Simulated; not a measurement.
# AsH+ (doublet): one geometry, many settings at distance As1–H2 = 2.817 Å, part 2 of 2

Gaussian basis; the settings change from run to run. The steps go on from the part before.

### Step 5. BCCD(T)/cc-pVTZ

in.yaml

```yaml
crystal:
  periodic: [false, false, false]
  atoms:
    - {symbol: As, position_ang: [0.000000, 0.000000, 0.000000]}
    - {symbol: H, position_ang: [0.000000, 0.000000, 2.817000]}
basis:
  gaussian: {orbitals: cc-pVTZ, point_charges: [{charge: -0.50, position_ang: [3.299, -0.781, -0.723]}]}
total_charge: 1
magnetization: {spin_polarized: true, initial_magnetization: 1}
hamiltonian: {xc: {name: PBE}, pseudopotentials: {relativity: none}}
correlation: {method: bccd_t, electrons: valence}
scf: {lower_state_search: off}
```

Command:

```sh
$ dft run in.yaml --threads 1 --pin off --events-out ev --progress --plain --max-ram 2393MiB
```

The log of the run (excerpt; [...] marks lines left out):

```text
Functional definition: PBE
  name "PBE"
  cite "Perdew, Burke & Ernzerhof, Phys. Rev. Lett. 77, 3865 (1996) doi:10.1103/PhysRevLett.77.3865"
  parent pbe
[...]
353 factors; integrals over basis functions are off by at most 1.8e-3 eV
[...]
mean field -60837.75937704 eV, -2235.7464197919 hartree, gradient 4.7e-6 eV, S^2 1.453202; 0 other end points of the search recorded, 0 dependent functions left out
9 core orbitals not correlated: weight in the atoms' cores, before any rotation towards them, 1.000 or more for the frozen orbitals, at most 0.000 for the correlated occupied ones
reference -60802.31523992 eV, -2234.4438717777 hartree; 8, 7 occupied and 40, 41 virtual orbitals, 353 factors
second order -3.69368230 eV of doubles, -0.55547109 eV of singles
cycle   1  -4.24633680 eV  change   -5.4e-3 eV  update   6.0e-2
[...]
cycle  26  -4.46971492 eV  change    1.3e-5 eV  update   8.8e-6
perturbative correction -0.17568588 eV, -0.0064563372 hartree
Total energy: -60806.96064072 eV, -2234.6145871083 hartree
Checks for a lower state left out: stability, starts, cluster_reference, orbital_swaps, neighbouring_geometries, increment
```

Wall time 3.5 s (1 thread of Arm Neoverse V2, shared host).

From the report: ⟨S²⟩ of the determinant 1.453 (pure doublet: 0.75); correlation -4.6454 eV; largest double amplitude 0.18. The determinant is far from a pure spin state, so its energy mixes those of several spin states (harmless only where they are near-degenerate, as at dissociation).

### Step 6. MP2 on ROHF/6-31G*

in.yaml

```yaml
crystal:
  periodic: [false, false, false]
  atoms:
    - {symbol: As, position_ang: [0.000000, 0.000000, 0.000000]}
    - {symbol: H, position_ang: [0.000000, 0.000000, 2.817000]}
basis:
  gaussian: {orbitals: "6-31G*"}
total_charge: 1
magnetization: {spin_polarized: false, initial_magnetization: 1}
correlation: {method: mp2, electrons: all}
```

Same command.

The log of the run (excerpt; [...] marks lines left out):

```text
Functional definition: HF
  name "HF"
  cite "Fock, Z. Phys. 61, 126 (1930) doi:10.1007/BF01340294"
  parent pbe
[...]
363 factors; integrals over basis functions are off by at most 3.2e-4 eV
[...]
mean field -60789.77753388 eV, -2233.9831195789 hartree, gradient 3.4e-6 eV, S^2 0.750000; 9 other end points of the search recorded, 0 dependent functions left out
unrestricted determinant -60791.84697902 eV, -2234.0591702851 hartree, S^2 1.6715
reference -60789.77753388 eV, -2233.9831195789 hartree; 17, 16 occupied and 20, 21 virtual orbitals, 363 factors
second order -7.44569789 eV of doubles, -0.00060674 eV of singles
Total energy: -60797.22383851 eV, -2234.2567662266 hartree
```

It took 0.9 s on 1 thread of Arm Neoverse V2, shared host.

### Step 7. BCCD(T) on ROHF/aug-cc-pVDZ

in.yaml: that of step 6 with these lines changed.

```diff
@@ -6,5 +6,6 @@
 basis:
-  gaussian: {orbitals: "6-31G*"}
+  gaussian: {orbitals: aug-cc-pVDZ}
 total_charge: 1
 magnetization: {spin_polarized: false, initial_magnetization: 1}
-correlation: {method: mp2, electrons: all}
+correlation: {method: bccd_t, electrons: valence}
+accuracy: high
```

Launched as before.

The log of the run (excerpt; [...] marks lines left out):

```text
Functional definition: HF
  name "HF"
  cite "Fock, Z. Phys. 61, 126 (1930) doi:10.1007/BF01340294"
  parent pbe
[...]
759 factors; integrals over basis functions are off by at most 4.8e-9 eV
[...]
mean field -60797.03249368 eV, -2234.2497344339 hartree, gradient 7.4e-9 eV, S^2 0.750000; 7 other end points of the search recorded, 0 dependent functions left out
[...]
determinant -60797.03249368 eV, -2234.2497344339 hartree, with singles and doubles -60799.71426345 eV, -2234.3482876554 hartree
determinant -60796.92029715 eV, -2234.2456112876 hartree, with singles and doubles -60801.10611491 eV, -2234.3994372529 hartree
determinant -60796.69679592 eV, -2234.2373977689 hartree, with singles and doubles -60799.57668648 eV, -2234.3432317949 hartree
determinant -60797.03249368 eV, -2234.2497344339 hartree, with singles and doubles -60799.80678964 eV, -2234.3516879300 hartree
determinant -60796.92029715 eV, -2234.2456112876 hartree, with singles and doubles -60801.10539217 eV, -2234.3994106927 hartree
determinant -60796.92029715 eV, -2234.2456112876 hartree, with singles and doubles -60801.20976992 eV, -2234.4032465043 hartree
unrestricted determinant -60799.06796452 eV, -2234.3245366076 hartree, S^2 1.7613
9 core orbitals not correlated: weight in the atoms' cores, before any rotation towards them, 1.000 or more for the frozen orbitals, at most 0.000 for the correlated occupied ones
reference -60796.92029715 eV, -2234.2456112876 hartree; 8, 7 occupied and 28, 29 virtual orbitals, 759 factors
second order -2.88280664 eV of doubles, -0.07273657 eV of singles
cycle   1  -4.40237154 eV  change   -1.1e-1 eV  update   4.4e-2
[...]
cycle  31  -4.35977257 eV  change   4.8e-10 eV  update  3.9e-10
perturbative correction -0.08239543 eV, -0.0030279762 hartree
WARN: these amplitudes may be one of several solutions (largest doubles amplitude 0.19, level shift 2.15 eV)
Total energy: -60801.36246515 eV, -2234.4088579505 hartree
```

Wall time 10 s (1 thread of Arm Neoverse V2, shared host).

From the report: correlation -4.4422 eV; largest double amplitude 0.19. The report flags that the cluster equations may have other roots.

### Step 8. BCCD on ROHF/STO-3G

in.yaml

```yaml
crystal:
  periodic: [false, false, false]
  atoms:
    - {symbol: As, position_ang: [0.000000, 0.000000, 0.000000]}
    - {symbol: H, position_ang: [0.000000, 0.000000, 2.817000]}
basis:
  gaussian: {orbitals: STO-3G}
total_charge: 1
magnetization: {spin_polarized: false, initial_magnetization: 1}
correlation: {method: bccd, electrons: outside_noble_gas}
accuracy: high
```

Launched as before.

The log of the run (excerpt; [...] marks lines left out):

```text
Functional definition: HF
  name "HF"
  cite "Fock, Z. Phys. 61, 126 (1930) doi:10.1007/BF01340294"
  parent pbe
[...]
201 factors; integrals over basis functions are off by at most 6.5e-9 eV
[...]
mean field -60120.59864635 eV, -2209.3912490481 hartree, gradient 4.7e-8 eV, S^2 0.750000; 12 other end points of the search recorded, 0 dependent functions left out
[...]
determinant -60120.59864635 eV, -2209.3912490481 hartree, with singles and doubles -60121.54220706 eV, -2209.4259242645 hartree
determinant -60120.41463329 eV, -2209.3844866928 hartree, with singles and doubles -60121.48345562 eV, -2209.4237651888 hartree
determinant -60119.42495544 eV, -2209.3481167026 hartree, with singles and doubles -60122.75935713 eV, -2209.4706537045 hartree
determinant -60119.42495544 eV, -2209.3481167026 hartree, with singles and doubles -60122.75935695 eV, -2209.4706536980 hartree
determinant -60114.94501936 eV, -2209.1834820883 hartree, with singles and doubles -60120.01385857 eV, -2209.3697584934 hartree
determinant -60119.42495544 eV, -2209.3481167026 hartree, with singles and doubles -60123.39706706 eV, -2209.4940891122 hartree
determinant -60119.42495544 eV, -2209.3481167026 hartree, with singles and doubles -60123.39708529 eV, -2209.4940897822 hartree
unrestricted determinant -60122.90160451 eV, -2209.4758811993 hartree, S^2 1.7017
14 core orbitals not correlated: weight in the atoms' cores, before any rotation towards them, 1.000 or more for the frozen orbitals, at most 0.000 for the correlated occupied ones
reference -60119.42495544 eV, -2209.3481167026 hartree; 3, 2 occupied and 2, 3 virtual orbitals, 201 factors
second order -1.99010948 eV of doubles, -0.00929723 eV of singles
cycle   1  -4.24246899 eV  change   -2.7e-1 eV  update   8.5e-2
[...]
cycle  34  -3.97529979 eV  change  -2.9e-11 eV  update  2.6e-11
WARN: these amplitudes may be one of several solutions (largest doubles amplitude 0.50, level shift 7.77 eV)
Total energy: -60123.40025523 eV, -2209.4942062753 hartree
```

Run time: 0.81 s. Hardware: 1 thread of Arm Neoverse V2, shared host.

From the report: correlation -3.9753 eV; largest double amplitude 0.50. The report flags that the cluster equations may have other roots.

### Step 9. BCCD on ROHF/cc-pVTZ

in.yaml: that of step 8 with these lines changed.

```diff
@@ -6,6 +6,9 @@
 basis:
-  gaussian: {orbitals: STO-3G}
+  gaussian: {orbitals: cc-pVTZ}
 total_charge: 1
 magnetization: {spin_polarized: false, initial_magnetization: 1}
+hamiltonian: {pseudopotentials: {relativity: none}}
 correlation: {method: bccd, electrons: outside_noble_gas}
 accuracy: high
+scf: {lower_state_search: off}
+output: {forces: true}
```

Launched as before.

The log of the run (excerpt; [...] marks lines left out):

```text
Functional definition: HF
  name "HF"
  cite "Fock, Z. Phys. 61, 126 (1930) doi:10.1007/BF01340294"
  parent pbe
[...]
656 factors; integrals over basis functions are off by at most 4.6e-9 eV
[...]
mean field -60798.80403725 eV, -2234.3148374593 hartree, gradient 2.4e-8 eV, S^2 0.750000; 0 other end points of the search recorded, 0 dependent functions left out
14 core orbitals not correlated: weight in the atoms' cores, before any rotation towards them, 1.000 or more for the frozen orbitals, at most 0.000 for the correlated occupied ones
reference -60798.80403725 eV, -2234.3148374593 hartree; 3, 2 occupied and 40, 41 virtual orbitals, 656 factors
second order -2.80966622 eV of doubles, -0.07634991 eV of singles
cycle   1  -3.29207741 eV  change   -7.4e-1 eV  update   1.2e-1
[...]
cycle  37  -4.20432403 eV  change  -2.1e-11 eV  update  2.3e-10
WARN: these amplitudes may be one of several solutions (largest doubles amplitude 0.21, level shift 2.29 eV)
[...]
Total energy: -60803.00836128 eV, -2234.4693435177 hartree
Atom 0 at     0.000000     0.000000     0.000000 Å, force     0.000000    -0.000000     0.848033 eV/Å
Atom 1 at     0.000000     0.000000     2.817000 Å, force    -0.000000     0.000000    -0.848033 eV/Å
Dipole moment:     0.000000     0.000000     0.085502 e Å
Checks for a lower state left out: starts, cluster_reference, orbital_swaps, neighbouring_geometries, increment
```

Run time: 5 s. Hardware: 1 thread of Arm Neoverse V2, shared host.

From the report: correlation -4.2043 eV; largest double amplitude 0.21. The report flags that the cluster equations may have other roots.

### Step 10. BCCD on UHF/cc-pVTZ

in.yaml

```yaml
crystal:
  periodic: [false, false, false]
  atoms:
    - {symbol: As, position_ang: [0.000000, 0.000000, 0.000000]}
    - {symbol: H, position_ang: [0.000000, 0.000000, 2.817000]}
basis:
  gaussian: {orbitals: cc-pVTZ}
total_charge: 1
magnetization: {spin_polarized: true, initial_magnetization: 1}
correlation: {method: bccd, electrons: valence}
```

Launched as before.

The log of the run (excerpt; [...] marks lines left out):

```text
Functional definition: HF
  name "HF"
  cite "Fock, Z. Phys. 61, 126 (1930) doi:10.1007/BF01340294"
  parent pbe
[...]
353 factors; integrals over basis functions are off by at most 1.8e-3 eV
[...]
mean field -60800.97958450 eV, -2234.3947873463 hartree, gradient 1.5e-9 eV, S^2 1.762144; 17 other end points of the search recorded, 0 dependent functions left out
determinant -60800.97958450 eV, -2234.3947873463 hartree, with singles and doubles -60804.57437586 eV, -2234.5268934919 hartree
determinant -60800.95882267 eV, -2234.3940243629 hartree, with singles and doubles -60804.62152554 eV, -2234.5286262110 hartree
determinant -60800.58099802 eV, -2234.3801395632 hartree, with singles and doubles -60804.20419583 eV, -2234.5132896269 hartree
determinant -60800.55707036 eV, -2234.3792602380 hartree, with singles and doubles -60804.26651267 eV, -2234.5155797285 hartree
[...]
determinant -60800.97958450 eV, -2234.3947873463 hartree, with singles and doubles -60804.58244594 eV, -2234.5271900619 hartree
determinant -60800.95882267 eV, -2234.3940243629 hartree, with singles and doubles -60804.66292677 eV, -2234.5301476778 hartree
determinant -60800.58099802 eV, -2234.3801395632 hartree, with singles and doubles -60804.22971039 eV, -2234.5142272695 hartree
determinant -60800.55707036 eV, -2234.3792602380 hartree, with singles and doubles -60804.37228602 eV, -2234.5194668276 hartree
9 core orbitals not correlated: weight in the atoms' cores, before any rotation towards them, 1.000 or more for the frozen orbitals, at most 0.000 for the correlated occupied ones
reference -60800.95882267 eV, -2234.3940243629 hartree; 8, 7 occupied and 40, 41 virtual orbitals, 353 factors
second order -3.24837370 eV of doubles, -0.00000000 eV of singles
cycle   1  -3.70305902 eV  change    1.0e-3 eV  update   1.8e-2
[...]
cycle  15  -3.69311447 eV  change    3.3e-6 eV  update   7.5e-6
Total energy: -60804.65193714 eV, -2234.5297438165 hartree
```

Run time: 16 s. Hardware: 1 thread of Arm Neoverse V2, shared host.

From the report: ⟨S²⟩ of the determinant 1.670 (pure doublet: 0.75); correlation -3.6931 eV; largest double amplitude 0.19. The determinant is far from a pure spin state, so its energy mixes those of several spin states (harmless only where they are near-degenerate, as at dissociation).

### Step 11. The runs in one table

 † marks a result that the program doubts.

| level | correlated | functions | energy (eV) | time |
| --- | --- | --- | --- | --- |
| MP2 on ROHF/aug-cc-pVDZ † | outside noble gas | 45 | -60798.5627 | 1.2 s |
| CCSDT(Q) on UHF/6-31G | outside noble gas | 31 | -60791.4711 | 2.6 s |
| MRCISD+Q(3,9)/6-31G † | outside noble gas | 31 | -60791.4803 | 6 s |
| BCCD(T)/cc-pVTZ (beside a point charge, on PBE orbitals) | valence | 57 | -60806.9606 | 3.5 s |
| MP2 on ROHF/6-31G* | all | 37 | -60797.2238 | 0.9 s |
| BCCD(T) on ROHF/aug-cc-pVDZ † | valence | 45 | -60801.3625 | 10 s |
| BCCD on ROHF/STO-3G † | outside noble gas | 19 | -60123.4003 | 0.81 s |
| BCCD on ROHF/cc-pVTZ † | outside noble gas | 57 | -60803.0084 | 5 s |
| BCCD on UHF/cc-pVTZ | valence | 57 | -60804.6519 | 16 s |

### Step 12. What came out

What follows sums up all 2 parts.

| quantity | value |
| --- | --- |
| runs | 9 |
| quickest | BCCD on ROHF/STO-3G †, 0.81 s |
| slowest | BCCD on UHF/cc-pVTZ, 16 s |

**Reading.** Total energies in different bases, with other cores or another treatment of relativity can't be set against each other. BCCD on UHF/cc-pVTZ took 19 times as long as BCCD on ROHF/STO-3G †; the jobs differ in more than the method.
